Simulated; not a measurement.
# LaSe: stress in a strained cell

Aim: deform LaSe (z strained by -1 % at fixed volume) and compute stress, forces and field gradients with LAPW, PAW and all-electron datasets made for the crystal.

Program: an electronic-structure code. Level of theory: DFT PBE, scalar-relativistic. These are calculated values, not measurements.

### Step 1. The starting structure

It takes space group Fm-3m (No. 225, cubic). The conventional cell has a = 6.048 Å, b = 6.048 Å, c = 6.048 Å, α = 90.00°, β = 90.00°, γ = 90.00°. Around La (site symmetry m-3m) lie 6 Se at 3.02 Å. Se (site symmetry m-3m) is surrounded by 6 La at 3.02 Å.

Coordinates:

```xyz
2
Lattice="0.0000 3.0240 3.0240 3.0240 0.0000 3.0240 3.0240 3.0240 0.0000" Properties=species:S:1:pos:R:3 pbc="T T T"
La    0.0000    0.0000    0.0000
Se    3.0240    3.0240    3.0240
```

Atoms are numbered in the order of the input: La1, Se2.

### Step 2. The deformed structure

Space group Fm-3m before, I4/mmm after.

### Step 3. LAPW, all electrons

Contents of input.yaml:

```yaml
crystal:
  lattice:
    - [0.0, 3.0392343535, 2.99376]
    - [3.0392343535, 0.0, 2.99376]
    - [3.0392343535, 3.0392343535, 0.0]
  atoms:
    - { symbol: La, position: [0.0, 0.0, 0.0] }
    - { symbol: Se, position: [0.5, 0.5, 0.5] }
kpoints:
  mp_grid: { grid: [9, 9, 9] }
scf:
  occupations: { method: fermi_dirac, width: 0.01 }
hamiltonian:
  xc: pbe
  pseudopotentials: { kind: all_electron, lapw: { basis_error: 0.001 } }
output:
  forces: true
  stress: true
  eigenvalues: true
```

The program printed, cut to the lines that bear on the results:

```text
LAPW: plane waves up to 6.826 Å⁻¹, error target 1.0e-3 eV per atom; small_component_spin mean_spin; Se in spheres of 1.466 Å, 24 of its electrons in bands, Dirac shells []; La in spheres of 1.527 Å, 29 of its electrons in bands, Dirac shells []
[...]
Pseudopotentials: kind: all_electron
Pseudopotential: La, LAPW, valence charge 29, Koelling and Harmon's equation, gaussian nucleus
Pseudopotential: Se, LAPW, valence charge 24, Koelling and Harmon's equation, gaussian nucleus
Functional definition: PBE
[...]
Crystal: 2 atoms, lattice volume = 55.306 Å³
Basis set: ecut = 177.5487040743233 eV, 299 PW (Γ), exchange–correlation at level 2
Bands: 32, of which v1, the nominal top of the filled ones, is band 27 counted from 1 (26 counted from 0)
Symmetry: 16 space group operations
Space group: I4/mmm (ITA 139), of the structure as read, at distance tolerance 3.8e-5 Å
k-points: 75 of 729
[...]
SCF iter   1: F=—  HF=-297237.911040 eV  |F-HF|=—  |Δ(HF+E_count)|=         —  Δρ=1.50e-2  dr2=2.55e-1  ethr=4.82e-4  ⟨swp⟩=2.2  Hψ=15164  notcnv=0
[...]
SCF iter   7: F=-297237.844302 eV  HF=-297237.844302 eV  |F-HF|=1.48e-8  |Δ(HF+E_count)|=   8.80e-7  Δρ=4.32e-6  dr2=5.13e-9  ethr=4.79e-10  ⟨swp⟩=3.0  Hψ=7942  notcnv=0
[...]
SCF converged after 7 iterations
Free energy (F): -297237.844302 eV
[...]
E sigma→0 (E₀):  -297237.844058 eV
Entropy (-TS):   -0.000488 eV (-0.244 meV/atom)
Fermi energy:    14.533200 eV
[...]
--- Forces (eV/Å), atoms counted from 1 ---
  atom   1  La     0.00000000     0.00000000     0.00000000
  atom   2  Se     0.00000000     0.00000000    -0.00000000
[...]
--- Stress (GPa, compression-positive) ---
        1.233654       0.000000       0.000000
        0.000000       1.233654       0.000000
        0.000000       0.000000       3.958869
  P = ⅓ Tr σ = 2.1421 GPa (21.421 kbar)
--- Band table (eV; the first three rows and the last of 75) ---
[...]
```

Wall time 16 s (1 thread, shared host).

Result: pressure 2.14 GPa; no gap.

### Step 4. PAW on the default files

input.yaml: that of step 3 with these lines changed.

```diff
@@ -14,3 +14,3 @@
   xc: pbe
-  pseudopotentials: { kind: all_electron, lapw: { basis_error: 0.001 } }
+  pseudopotentials: { kind: paw }
 output:
@@ -19 +19,2 @@
   eigenvalues: true
+  efg: { contact_densities: true }
```

The program printed, cut to the lines that bear on the results:

```text
La: output.efg is read without spin–orbit coupling, which moves field gradients at and beside such atoms by some per cent and up to a factor of two; PAW files take it under magnetization.noncollinear and magnetization.spin_orbit
[...]
Pseudopotentials: kind: paw
Pseudopotential: La, paw, valence charge 11, recommended cutoff 420 eV (normal)
Pseudopotential: Se, paw, valence charge 16, recommended cutoff 420 eV (normal)
[... 1 set-up line as earlier in the session ...]
[...]
Crystal: 2 atoms, lattice volume = 55.306 Å³
Basis set: ecut = 420 eV, 1067 PW (Γ), exchange–correlation on 60×60×60 points (8 copies of the dense FFT grid, shifted against one another)
Bands: 18, of which v1, the nominal top of the filled ones, is band 14 counted from 1 (13 counted from 0)
[... 2 set-up lines as earlier in the session ...]
k-points: 75 of 729
[...]
  atom   1  La    -0.00000000     0.00000000    -0.00000000
  atom   2  Se     0.00000000     0.00000000    -0.00000000
[...]
--- Stress (GPa, compression-positive) ---
        1.212634       0.000000       0.000000
        0.000000       1.212634       0.000000
        0.000000       0.000000       3.937806
  P = ⅓ Tr σ = 2.1210 GPa (21.210 kbar)
--- PAW observables at the nuclei: V_zz in 10²¹ V/m², potentials from the cell's mean, atoms counted from 1 ---
  atom   1  La V_zz =    -2.259336   η = 0.0000   by run symmetry: allowed
            electrostatic potential = -9876.371746 V   contact ρ = 2247055.696793 e/Å³
  atom   2  Se V_zz =    -1.501859   η = 0.0000   by run symmetry: allowed
            electrostatic potential = -4714.490574 V   contact ρ = 262871.668666 e/Å³
--- Band table (eV; the first three rows and the last of 75) ---
  k-point 0: bands = ["-36.1980", "-36.1939", "-36.1891", "-36.1855", "-36.1855", "-20.9572", "-4.5570", "-4.5405", "-4.5405", "-1.8827", "9.3088", "9.3088", "9.3669", "12.3589", "12.3589", "12.4872", "13.2400", "13.2575"]
[...]
```

Wall time 5.4 s (1 thread, shared host).

Read from it: pressure 2.12 GPa; no gap; Vzz La1 -2.26 (η = 0.00), Se2 -1.50 (η = 0.00) (10²¹ V/m²).

### Step 5. All-electron PAW on datasets made for the crystal

input.yaml: that of step 4 with these lines changed.

```diff
@@ -14,3 +14,3 @@
   xc: pbe
-  pseudopotentials: { kind: paw }
+  pseudopotentials: { kind: all_electron, datasets: crystal }
 output:
```

The program printed, cut to the lines that bear on the results:

```text
[...]
band count auto-derived: 22 (N_el = 17.0; filled up to band 9; 13 by the electrons, moments and atoms)
La: output.efg is read without spin–orbit coupling, which moves field gradients at and beside such atoms by some per cent and up to a factor of two; PAW files take it under magnetization.noncollinear and magnetization.spin_orbit
[...]
[... 1 set-up line as earlier in the session ...]
Pseudopotential: La, paw, valence charge 11, recommended cutoff 260 eV (normal), Koelling and Harmon's equation, gaussian nucleus
Pseudopotential: Se, paw, valence charge 16, recommended cutoff 260 eV (normal), Koelling and Harmon's equation, gaussian nucleus
[... 1 set-up line as earlier in the session ...]
[...]
Crystal: 2 atoms, lattice volume = 55.306 Å³
Basis set: ecut = 260 eV, 531 PW (Γ), exchange–correlation on 48×48×48 points (8 copies of the dense FFT grid, shifted against one another)
[...]
--- Stress (GPa, compression-positive) ---
        1.230431       0.000000       0.000000
        0.000000       1.230431       0.000000
        0.000000       0.000000       3.955563
  P = ⅓ Tr σ = 2.1388 GPa (21.388 kbar)
  It holds what live shells' own plane waves past their cutoff add
--- PAW observables at the nuclei: V_zz in 10²¹ V/m², potentials from the cell's mean, atoms counted from 1 ---
  atom   1  La V_zz =    -2.281351   η = 0.0000   by run symmetry: allowed
            electrostatic potential = -9876.422312 V   contact ρ = 2246628.203626 e/Å³
  atom   2  Se V_zz =    -1.519950   η = 0.0000   by run symmetry: allowed
            electrostatic potential = -4714.441808 V   contact ρ = 262942.120307 e/Å³
--- Band table (eV; the first three rows and the last of 75) ---
  k-point 0: bands = ["-18.6745", "-2.2749", "-2.2582", "-2.2582", "0.3990", "11.5907", "11.5907", "11.6487", "14.6403", "14.6403", "14.7686", "15.5208", "15.5383", "15.7332", "15.8358", "16.3338", "16.3338", "16.3407", "16.7791", "16.7791"]
[...]
```

It took 13 s on 1 thread, shared host.

Read from it: pressure 2.14 GPa; no gap; Vzz La1 -2.28 (η = 0.00), Se2 -1.52 (η = 0.00) (10²¹ V/m²).

### Step 6. Side by side

Stress (GPa, compression positive):

| method | xx | yy | zz | yz | xz | xy |
| --- | --- | --- | --- | --- | --- | --- |
| LAPW | 1.23 | 1.23 | 3.96 | 0.00 | 0.00 | 0.00 |
| PAW | 1.21 | 1.21 | 3.94 | 0.00 | 0.00 | 0.00 |
| crystal datasets | 1.23 | 1.23 | 3.96 | 0.00 | 0.00 | 0.00 |

| method | pressure (GPa) | Vzz La1 (10²¹ V/m²) | Vzz Se2 (10²¹ V/m²) | SCF cycles, all passes | time |
| --- | --- | --- | --- | --- | --- |
| LAPW | 2.14 | – | – | 7 | 16 s |
| PAW | 2.12 | -2.26 | -1.50 | 6 | 5.4 s |
| crystal datasets | 2.14 | -2.28 | -1.52 | 8 | 13 s |

### Step 7. Summary of results

| quantity | value |
| --- | --- |
| pressure | LAPW 2.14, PAW 2.12, crystal datasets 2.14 GPa |
| largest shear or deviatoric stress (LAPW) | 1.82 GPa |

The largest part of the stress beyond the pressure is 1.82 GPa in size, in the zz component; the atoms are carried along and not relaxed. No run of the undeformed cell stands beside it, so the pressure holds what the given cell had before the change. PAW: stress within 0.02 GPa of LAPW. Crystal datasets: stress within 0.01 GPa of LAPW. Spin-orbit coupling is left out, though the cell holds La; in elements this heavy it can shift bands and gaps by tenths of an eV.
